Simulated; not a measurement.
# Al3Ru2: debugging inputs

Aim, for Al3Ru2: alter the input in ways that users do by mistake, and trace each outcome to its cause.

Method: DFT PBEsol, scalar-relativistic, plane waves, PAW for the base; runs at other levels say so in their headings and inputs.

3 further runs of the same task are left out: 2 that didn't finish, 1 set aside as unsound or not needed. Runs told in other sessions of the task aren't counted.

## Step 1: The starting structure

Symmetry: I4/mmm, No. 139, tetragonal system. The conventional cell has a = 3.078 Å, b = 3.078 Å, c = 14.286 Å, α = 90.00°, β = 90.00°, γ = 90.00°. Al (site symmetry 4/mmm) has 8 Ru at 2.65 Å and 2 Al at 2.77 Å in its first shell of neighbours. Al (site symmetry 4mm) has 5 Ru at 2.51 to 2.86 Å and 5 Al at 2.70 to 2.77 Å in its first shell of neighbours. Ru (site symmetry 4mm) is surrounded by 9 Al at 2.51 to 2.86 Å.

Coordinates:

```cif
data_structure
_symmetry_space_group_name_H-M 'P 1'
_symmetry_Int_Tables_number 1
_cell_length_a 7.4673
_cell_length_b 7.4673
_cell_length_c 7.4673
_cell_angle_alpha 156.214
_cell_angle_beta 156.214
_cell_angle_gamma 33.889
_cell_volume 67.67
loop_
_atom_site_label
_atom_site_type_symbol
_atom_site_fract_x
_atom_site_fract_y
_atom_site_fract_z
_atom_site_occupancy
Al1 Al 0.00000 0.00000 0.00000 1
Al2 Al 0.80618 0.80618 0.00000 1
Al3 Al 0.19382 0.19382 0.00000 1
Ru1 Ru 0.60587 0.60587 0.00000 1
Ru2 Ru 0.39413 0.39413 0.00000 1
```

Source of the structure: the Materials Project (structure only). It is taken as it stands there.

## Step 2: The base input

Contents of input.yaml:

```yaml
crystal:
  lattice:
    - [-1.538900875, 1.538900875, 7.14310203]
    - [1.538900875, -1.538900875, 7.14310203]
    - [1.538900875, 1.538900875, -7.14310203]
  atoms:
    - { symbol: Al, position: [0.0, 0.0, 0.0] }
    - { symbol: Al, position: [0.80618462, 0.80618462, 0.0] }
    - { symbol: Al, position: [0.19381538, 0.19381538, 0.0] }
    - { symbol: Ru, position: [0.60586857, 0.60586857, 0.0] }
    - { symbol: Ru, position: [0.39413143, 0.39413143, 0.0] }
basis:
  ecutwfc: 420
kpoints:
  mp_grid: { grid: [16, 16, 16] }
hamiltonian:
  xc: pbesol
scf:
  occupations: { method: gaussian, width: 0.1 }
output:
  forces: true
  stress: true
  eigenvalues: true
  populations: true
```

Its results, from an earlier run: -2642.0028 eV/atom at zero smearing, pressure -1.03 GPa, largest force 0.032 eV/Å, no gap on the mesh, in 6 SCF cycles and 30 s.

The trials below also drop the population analysis, and some take a cap on SCF cycles, a coarser mesh or a wider smearing so that they end quickly.

## Step 3: Trial 1

Edit input.yaml of step 2 so:

```diff
@@ -8,4 +8,4 @@
     - { symbol: Al, position: [0.80618462, 0.80618462, 0.0] }
-    - { symbol: Al, position: [0.19381538, 0.19381538, 0.0] }
-    - { symbol: Ru, position: [0.60586857, 0.60586857, 0.0] }
+    - { symbol: Al, position: [0.60586857, 0.60586857, 0.0] }
+    - { symbol: Ru, position: [0.19381538, 0.19381538, 0.0] }
     - { symbol: Ru, position: [0.39413143, 0.39413143, 0.0] }
@@ -19,2 +19,3 @@
   occupations: { method: gaussian, width: 0.1 }
+  max_iter: 62
 output:
@@ -23,2 +24 @@
   eigenvalues: true
-  populations: true
```

Started as:

```console
> dft run input.yaml --threads 1 --pin off --max-ram 2560MiB --backend cpu --events-out ev --progress --plain --runs-dir out
```

The program printed (excerpt; [...] marks lines left out):

```text
Warning: RAYON_NUM_THREADS=1 ignored (pool sized by the plan → 1); use --threads N
[...]
Pseudopotentials: kind: paw
Pseudopotential: Al, paw, valence charge 3, recommended cutoff 420 eV (normal), Al.paw
Pseudopotential: Ru, paw, valence charge 16, recommended cutoff 420 eV (normal), Ru.paw
Functional definition: PBEsol
[...]
Crystal: 5 atoms, lattice volume = 67.666 Å³
Basis set: ecut = 420 eV, 1331 PW (Γ), FFT grids on a1+a3, a2+a3, a3, exchange–correlation on 48×48×100 points (8 copies of the dense FFT grid, shifted against one another)
Bands: 26, of which v1, the nominal top of the filled ones, is band 21 counted from 1 (20 counted from 0)
Symmetry: 8 space group operations
Space group: I4mm (ITA 107), of the structure as read, at distance tolerance 4.1e-5 Å
k-points: 349 of 4096 (time reversal used)
[...]
SCF iter   1: F=—  HF=-13209.683621 eV  |F-HF|=—  |Δ(HF+E_count)|=         —  Δρ=4.60e-3  dr2=1.88e-2  ethr=1.77e-3  ⟨swp⟩=6.4  Hψ=42296  notcnv=0
[...]
SCF iter   7: F=-13209.679306 eV  HF=-13209.679306 eV  |F-HF|=4.13e-8  |Δ(HF+E_count)|=   3.41e-8  Δρ=4.25e-6  dr2=4.44e-8  ethr=2.44e-10  ⟨swp⟩=7.9  Hψ=39849  notcnv=0
[...]
SCF converged after 7 iterations
Free energy (F): -13209.679306 eV
[...]
E sigma→0 (E₀):  -13209.674656 eV
Entropy (-TS):   -0.009300 eV (-1.860 meV/atom)
Fermi energy:    14.630088 eV
[...]
--- Forces (eV/Å), atoms counted from 1 ---
  atom   1  Al    -0.00000000    -0.00000000    -1.46646849
  atom   2  Al    -0.00000000    -0.00000000    -1.32084355
  atom   3  Al     0.00000000     0.00000000     0.70918305
  atom   4  Ru     0.00000000     0.00000000    -0.46974720
  atom   5  Ru    -0.00000000     0.00000000     2.54792811
[...]
--- Stress (GPa, compression-positive) ---
        0.270421       0.000000      -0.000000
        0.000000       0.270421       0.000000
       -0.000000       0.000000      -1.468500
  P = ⅓ Tr σ = -0.3092 GPa (-3.092 kbar)
--- Band table (eV; the first three rows and the last of 349) ---
  k-point 0: bands = ["-57.1401", "-57.0980", "-27.2570", "-27.1665", "-27.1665", "-27.1050", "-27.1050", "-27.0952", "4.2474", "7.1119", "7.6583", "11.0766", "11.1707", "11.5883", "12.8650", "13.1660", "13.1660", "13.9688", "13.9688", "14.4416", "14.6625", "18.5252", "18.8642", [...]
[...]
```

Run time: 42 s. Hardware: 1 thread of Arm Neoverse V2, shared host; peak memory 0.75 GiB.

Cause: The run finishes without an error. The fault is two atoms' positions swapped. Two unlike atoms sit on each other's sites. It gives an energy at zero smearing 67.8 meV per atom above the sound run's, a pressure of -0.3 GPa against -1.0 and a largest force of 2.55 eV/Å against 0.03. The cure is the atoms on their own sites.

## Step 4: Trial 2

Edit input.yaml of step 2 so:

```diff
@@ -19,2 +19,3 @@
   occupations: { method: gaussian, width: 0.1 }
+  max_iter: 2
 output:
@@ -23,2 +24 @@
   eigenvalues: true
-  populations: true
```

Started as:

```console
> dft run input.yaml --threads 1 --pin off --max-ram 2560MiB --backend cpu --events-out ev --progress --plain --runs-dir out
```

The program printed:

```text
Warning: RAYON_NUM_THREADS=1 ignored (pool sized by the plan → 1); use --threads N
basis.fft_grid_basis auto: the FFT boxes are laid along the combinations [[1, 0, 1], [0, 1, 1], [0, 0, 1]] of the cell's own vectors, 3.078, 3.078 and 7.467 Å long. The dense box has 24×24×50 points. Along the cell's own vectors, as sized, it would have 50×50×50, 4.34 times as many. Of the 16 symmetry operations that the crystal satisfies within crystal.symmetry.tolerance (time reversal apart; of a slab, those that keep its plane) the dense box along the cell's own vectors carries 16, and the one as laid loses 12 of those. basis.fft_grid_basis: typed keeps the cell's own vectors: state it where this run's energies or levels are differenced outside the engine with another run's, or held beside a run that keeps those vectors.
Engine: dft, aarch64-unknown-linux-gnu
Pseudopotentials: kind: paw
Pseudopotential: Al, paw, valence charge 3, recommended cutoff 420 eV (normal), Al.paw
Pseudopotential: Ru, paw, valence charge 16, recommended cutoff 420 eV (normal), Ru.paw
Functional definition: PBEsol
  exchange = pbesol_x
  correlation = pbesol_c
Crystal: 5 atoms, lattice volume = 67.666 Å³
Basis set: ecut = 420 eV, 1331 PW (Γ), FFT grids on a1+a3, a2+a3, a3, exchange–correlation on 48×48×100 points (8 copies of the dense FFT grid, shifted against one another)
Bands: 26, of which v1, the nominal top of the filled ones, is band 21 counted from 1 (20 counted from 0)
Symmetry: 16 space group operations
Space group: I4/mmm (ITA 139), of the structure as read, at distance tolerance 4.1e-5 Å
k-points: 349 of 4096
Non-local potential: Al, projectors of the file, l = 0: 2, l = 1: 2, l = 2: 1
Non-local potential: Ru, projectors of the file, l = 0: 3, l = 1: 2, l = 2: 2, l = 3: 1
PAW form: soft (Blöchl's): semilocal exchange-correlation on the pseudo side does not see the compensation charge
PAW frozen core: Al, regenerated for the run's functional, and the local potential with it (the file was generated under x = pbe(κ = 0.804, μ = 0.2195149727645171), c = pbe(β = 0.06672455060314922))
PAW frozen core: Ru, regenerated for the run's functional, and the local potential with it (the file was generated under x = pbe(κ = 0.804, μ = 0.2195149727645171), c = pbe(β = 0.06672455060314922))
PAW one-centre angular grid: Al, 110 points (default); XC on 64 Gauss nodes
PAW one-centre angular grid: Ru, 590 points (default); XC on 64 Gauss nodes
Initial density: superposition of atomic densities (neutral atoms: chi_scale 0, normalization atom), corrected by the library's trained network
Initial wavefunctions: pseudopotential atomic-orbital guess
Functional: x = pbesol(κ = 0.804, μ = 0.12345679012345678), c = pbesol(β = 0.046)
SCF iter   1: F=—  HF=-13210.021822 eV  |F-HF|=—  |Δ(HF+E_count)|=         —  Δρ=4.27e-3  dr2=2.40e-2  ethr=1.77e-3  ⟨swp⟩=4.1  Hψ=92453  notcnv=0
preconditioner: auto → Kerker (q_TF=auto, 2.510 Å⁻¹)  [metal: Δε(μ)=0.001 eV  Ē_g=6.606 eV  σ=0.100 eV  W_gap=0.01  n_scr=20 (ndim 8)  ℏωp=22.6 eV  f_vac=0.000  D(μ)=1.24/eV (n_scr^D=4)]
SCF iter   2: F=—  HF=-13210.018492 eV  |F-HF|=—  |Δ(HF+E_count)|=   3.33e-3  Δρ=2.23e-3  dr2=7.98e-3  ethr=5.85e-5  ⟨swp⟩=3.0  Hψ=49894  notcnv=0
Error: did not converge after 2 iterations: dr2 = 7.98e-3 (threshold 1.00e-7), under the density mixer `msr1`, which `scf.mixing.algorithm: auto` chose by the deck's other keys (type `scf.mixing.algorithm: msr1` to keep it); raise `scf.max_iter`, which need not help a stalled SCF, or adjust the mixing (`scf.mixing`) or, under a smearing, its width (`scf.occupations.width`, in either direction: another width is another result); this SCF holds its density and magnetisation to the symmetry operations that it keeps, and cannot end on a state that breaks one of them: if the state sought breaks one, re-run with `crystal.symmetry.detect: false`, without `crystal.symmetry.time_reversal: true`, on a non-collinear deck whose state breaks time reversal, with `crystal.symmetry.time_reversal: false` beside it (there exact exchange or a DFT+U term alone can polarise the run; a magnetic state wants starting moments), where the deck allows it (that run may end on another state, and need not converge either); this run sums exchange and correlation on more points than the dense box has (`basis.xc_grid`), where a deck that converges on the dense box may not converge: try another level (where the key is left out runs that use forces, runs that use the stress, dielectric runs by a finite field, finite-displacement phonons, runs of phonons.displacement_patterns under a GGA or a meta-GGA, phonons by method: dfpt, dielectric runs by the response, runs on support functions, runs on PAW files under a meta-GGA or a hybrid on one, runs at kind: all_electron or under a hybrid on a GGA, runs under a text's formulas of a gradient, and runs on PAW files that evaluate rPW86 or Becke's exchange or LYP's correlation can take a finer level, which can go by the root key accuracy; a number is taken as typed), or, where it is served, `1`, the dense box, on which forces and the stress change with where the atoms sit on the grid; a lower level also moves a field's Born charges, by the response (dielectric, § Limitations, in the input reference) or by a finite field; under a meta-GGA, try another mixer (`scf.mixing.algorithm: anderson` or `broyden`); mind that the stability of the state on which such a run converges can go unchecked at the default of `scf.lower_state_search`; see `basis.xc_grid`, Limitations — the other mixer that `auto` picks from is left to try (`scf.mixing.algorithm: broyden`); it can need more iterations, either can converge an SCF that the other leaves open, and the two can end on different states; the input reference at `scf.mixing.algorithm` says more, and from which start to try it
```

It took 18 s on 1 thread of Arm Neoverse V2, shared host; peak memory 0.62 GiB.

Cause: The run ended without meeting its threshold. The fault is too few SCF iterations allowed. The limit came before the density residual met its threshold. Remedy: a higher limit, or the default one.

## Step 5: Trial 3: an altered input

Edit input.yaml of step 2 so:

```diff
@@ -17,2 +17,3 @@
   xc: pbesol
+  hubbard: { sites: [{ species: Fe, l: d, u_eff: 4.0 }] }
 scf:
@@ -23,2 +24 @@
   eigenvalues: true
-  populations: true
```

Started as:

```console
> dft run input.yaml --threads 1 --pin off --max-ram 2560MiB --backend cpu --events-out ev --progress --plain --runs-dir out
```

The program printed:

```text
Error: inconsistent input (hamiltonian.hubbard.sites[].species, crystal.atoms): hamiltonian.hubbard: Fe is not a species of this cell
```

It took 0.17 s on 1 thread of Arm Neoverse V2, shared host; peak memory 0.08 GiB.

**Diagnosis.** The program refused the input before any cycle. The fault is a Hubbard U on a species that isn't in the cell. The entry names no atom of the cell. Remedy: the entry removed.

## Step 6: Trial 4

Edit input.yaml of step 2 so:

```diff
@@ -19,2 +19,4 @@
   occupations: { method: gaussian, width: 0.1 }
+  max_iter: 12
+  convergence: { dr2_threshold: "1e-19 eV" }
 output:
@@ -23,2 +25 @@
   eigenvalues: true
-  populations: true
```

Started as:

```console
> dft run input.yaml --threads 1 --pin off --max-ram 2560MiB --backend cpu --events-out ev --progress --plain --runs-dir out
```

The program printed:

```text
Warning: RAYON_NUM_THREADS=1 ignored (pool sized by the plan → 1); use --threads N
basis.fft_grid_basis auto: the FFT boxes are laid along the combinations [[1, 0, 1], [0, 1, 1], [0, 0, 1]] of the cell's own vectors, 3.078, 3.078 and 7.467 Å long. The dense box has 24×24×50 points. Along the cell's own vectors, as sized, it would have 50×50×50, 4.34 times as many. Of the 16 symmetry operations that the crystal satisfies within crystal.symmetry.tolerance (time reversal apart; of a slab, those that keep its plane) the dense box along the cell's own vectors carries 16, and the one as laid loses 12 of those. basis.fft_grid_basis: typed keeps the cell's own vectors: state it where this run's energies or levels are differenced outside the engine with another run's, or held beside a run that keeps those vectors.
Engine: dft, aarch64-unknown-linux-gnu
Pseudopotentials: kind: paw
Pseudopotential: Al, paw, valence charge 3, recommended cutoff 420 eV (normal), Al.paw
Pseudopotential: Ru, paw, valence charge 16, recommended cutoff 420 eV (normal), Ru.paw
Functional definition: PBEsol
  exchange = pbesol_x
  correlation = pbesol_c
Crystal: 5 atoms, lattice volume = 67.666 Å³
Basis set: ecut = 420 eV, 1331 PW (Γ), FFT grids on a1+a3, a2+a3, a3, exchange–correlation on 48×48×100 points (8 copies of the dense FFT grid, shifted against one another)
Bands: 26, of which v1, the nominal top of the filled ones, is band 21 counted from 1 (20 counted from 0)
Symmetry: 16 space group operations
Space group: I4/mmm (ITA 139), of the structure as read, at distance tolerance 4.1e-5 Å
k-points: 349 of 4096
Non-local potential: Al, projectors of the file, l = 0: 2, l = 1: 2, l = 2: 1
Non-local potential: Ru, projectors of the file, l = 0: 3, l = 1: 2, l = 2: 2, l = 3: 1
PAW form: soft (Blöchl's): semilocal exchange-correlation on the pseudo side does not see the compensation charge
PAW frozen core: Al, regenerated for the run's functional, and the local potential with it (the file was generated under x = pbe(κ = 0.804, μ = 0.2195149727645171), c = pbe(β = 0.06672455060314922))
PAW frozen core: Ru, regenerated for the run's functional, and the local potential with it (the file was generated under x = pbe(κ = 0.804, μ = 0.2195149727645171), c = pbe(β = 0.06672455060314922))
PAW one-centre angular grid: Al, 110 points (default); XC on 64 Gauss nodes
PAW one-centre angular grid: Ru, 590 points (default); XC on 64 Gauss nodes
Initial density: superposition of atomic densities (neutral atoms: chi_scale 0, normalization atom), corrected by the library's trained network
Initial wavefunctions: pseudopotential atomic-orbital guess
Functional: x = pbesol(κ = 0.804, μ = 0.12345679012345678), c = pbesol(β = 0.046)
SCF iter   1: F=—  HF=-13210.021553 eV  |F-HF|=—  |Δ(HF+E_count)|=         —  Δρ=4.19e-3  dr2=2.26e-2  ethr=1.77e-3  ⟨swp⟩=6.5  Hψ=42454  notcnv=0
preconditioner: auto → Kerker (q_TF=auto, 2.510 Å⁻¹)  [metal: Δε(μ)=0.001 eV  Ē_g=6.606 eV  σ=0.100 eV  W_gap=0.01  n_scr=20 (ndim 8)  ℏωp=22.6 eV  f_vac=0.000  D(μ)=1.24/eV (n_scr^D=4)]
SCF iter   2: F=—  HF=-13210.018551 eV  |F-HF|=—  |Δ(HF+E_count)|=   3.00e-3  Δρ=2.27e-3  dr2=8.38e-3  ethr=5.52e-5  ⟨swp⟩=1.0  Hψ=11867  notcnv=0
SCF iter   3: F=—  HF=-13210.016956 eV  |F-HF|=—  |Δ(HF+E_count)|=   1.59e-3  Δρ=3.86e-4  dr2=1.82e-4  ethr=2.04e-5  ⟨swp⟩=2.0  Hψ=11978  notcnv=0
SCF iter   4: F=—  HF=-13210.016907 eV  |F-HF|=—  |Δ(HF+E_count)|=   4.86e-5  Δρ=1.01e-4  dr2=1.28e-5  ethr=4.44e-7  ⟨swp⟩=2.1  Hψ=14606  notcnv=0
SCF iter   5: F=—  HF=-13210.016878 eV  |F-HF|=—  |Δ(HF+E_count)|=   2.95e-5  Δρ=2.80e-5  dr2=8.22e-7  ethr=3.13e-8  ⟨swp⟩=2.3  Hψ=13396  notcnv=0
SCF iter   6: F=—  HF=-13210.016878 eV  |F-HF|=—  |Δ(HF+E_count)|=   4.02e-7  Δρ=7.67e-6  dr2=2.99e-8  ethr=2.00e-9  ⟨swp⟩=2.3  Hψ=12959  notcnv=0
SCF iter   7: F=—  HF=-13210.016878 eV  |F-HF|=—  |Δ(HF+E_count)|=   9.70e-9  Δρ=1.77e-6  dr2=2.88e-9  ethr=7.30e-11  ⟨swp⟩=2.3  Hψ=14752  notcnv=0
SCF iter   8: F=—  HF=-13210.016878 eV  |F-HF|=—  |Δ(HF+E_count)|=  5.09e-10  Δρ=3.64e-7  dr2=1.17e-10  ethr=7.03e-12  ⟨swp⟩=2.3  Hψ=13509  notcnv=0
SCF iter   9: F=—  HF=-13210.016878 eV  |F-HF|=—  |Δ(HF+E_count)|=  2.00e-11  Δρ=7.99e-8  dr2=2.60e-12  ethr=2.86e-13 (applied; sched 1.00e-12)  ⟨swp⟩=2.4  Hψ=13738  notcnv=0
SCF iter  10: F=—  HF=-13210.016878 eV  |F-HF|=—  |Δ(HF+E_count)|=    0.00e0  Δρ=2.76e-8  dr2=3.68e-13  ethr=1.00e-12  ⟨swp⟩=4.8  Hψ=34368  notcnv=0
SCF iter  11: F=—  HF=-13210.016878 eV  |F-HF|=—  |Δ(HF+E_count)|=  1.82e-12  Δρ=6.41e-9  dr2=1.90e-14  ethr=1.00e-12  ⟨swp⟩=1.0  Hψ=25707  notcnv=0
SCF iter  12: F=—  HF=-13210.016878 eV  |F-HF|=—  |Δ(HF+E_count)|=    0.00e0  Δρ=6.67e-10  dr2=2.33e-16  ethr=1.00e-12  ⟨swp⟩=1.0  Hψ=25632  notcnv=0
Error: did not converge after 12 iterations: dr2 = 2.33e-16 (threshold 1.00e-19), under the density mixer `msr1`, which `scf.mixing.algorithm: auto` chose by the deck's other keys (type `scf.mixing.algorithm: msr1` to keep it); raise `scf.max_iter`, which need not help a stalled SCF, or adjust the mixing (`scf.mixing`) or, under a smearing, its width (`scf.occupations.width`, in either direction: another width is another result); this SCF holds its density and magnetisation to the symmetry operations that it keeps, and cannot end on a state that breaks one of them: if the state sought breaks one, re-run with `crystal.symmetry.detect: false`, without `crystal.symmetry.time_reversal: true`, on a non-collinear deck whose state breaks time reversal, with `crystal.symmetry.time_reversal: false` beside it (there exact exchange or a DFT+U term alone can polarise the run; a magnetic state wants starting moments), where the deck allows it (that run may end on another state, and need not converge either); this run sums exchange and correlation on more points than the dense box has (`basis.xc_grid`), where a deck that converges on the dense box may not converge: try another level (where the key is left out runs that use forces, runs that use the stress, dielectric runs by a finite field, finite-displacement phonons, runs of phonons.displacement_patterns under a GGA or a meta-GGA, phonons by method: dfpt, dielectric runs by the response, runs on support functions, runs on PAW files under a meta-GGA or a hybrid on one, runs at kind: all_electron or under a hybrid on a GGA, runs under a text's formulas of a gradient, and runs on PAW files that evaluate rPW86 or Becke's exchange or LYP's correlation can take a finer level, which can go by the root key accuracy; a number is taken as typed), or, where it is served, `1`, the dense box, on which forces and the stress change with where the atoms sit on the grid; a lower level also moves a field's Born charges, by the response (dielectric, § Limitations, in the input reference) or by a finite field; under a meta-GGA, try another mixer (`scf.mixing.algorithm: anderson` or `broyden`); mind that the stability of the state on which such a run converges can go unchecked at the default of `scf.lower_state_search`; see `basis.xc_grid`, Limitations — the other mixer that `auto` picks from is left to try (`scf.mixing.algorithm: broyden`); it can need more iterations, either can converge an SCF that the other leaves open, and the two can end on different states; the input reference at `scf.mixing.algorithm` says more, and from which start to try it
```

It took 34 s on 1 thread of Arm Neoverse V2, shared host; peak memory 0.62 GiB.

What went wrong: The run did not converge. The fault is an SCF threshold too tight for the iterations allowed. The residual can't fall so far within the iterations allowed. Remedy: the default threshold.

(Part 1 of 2 ends here.)
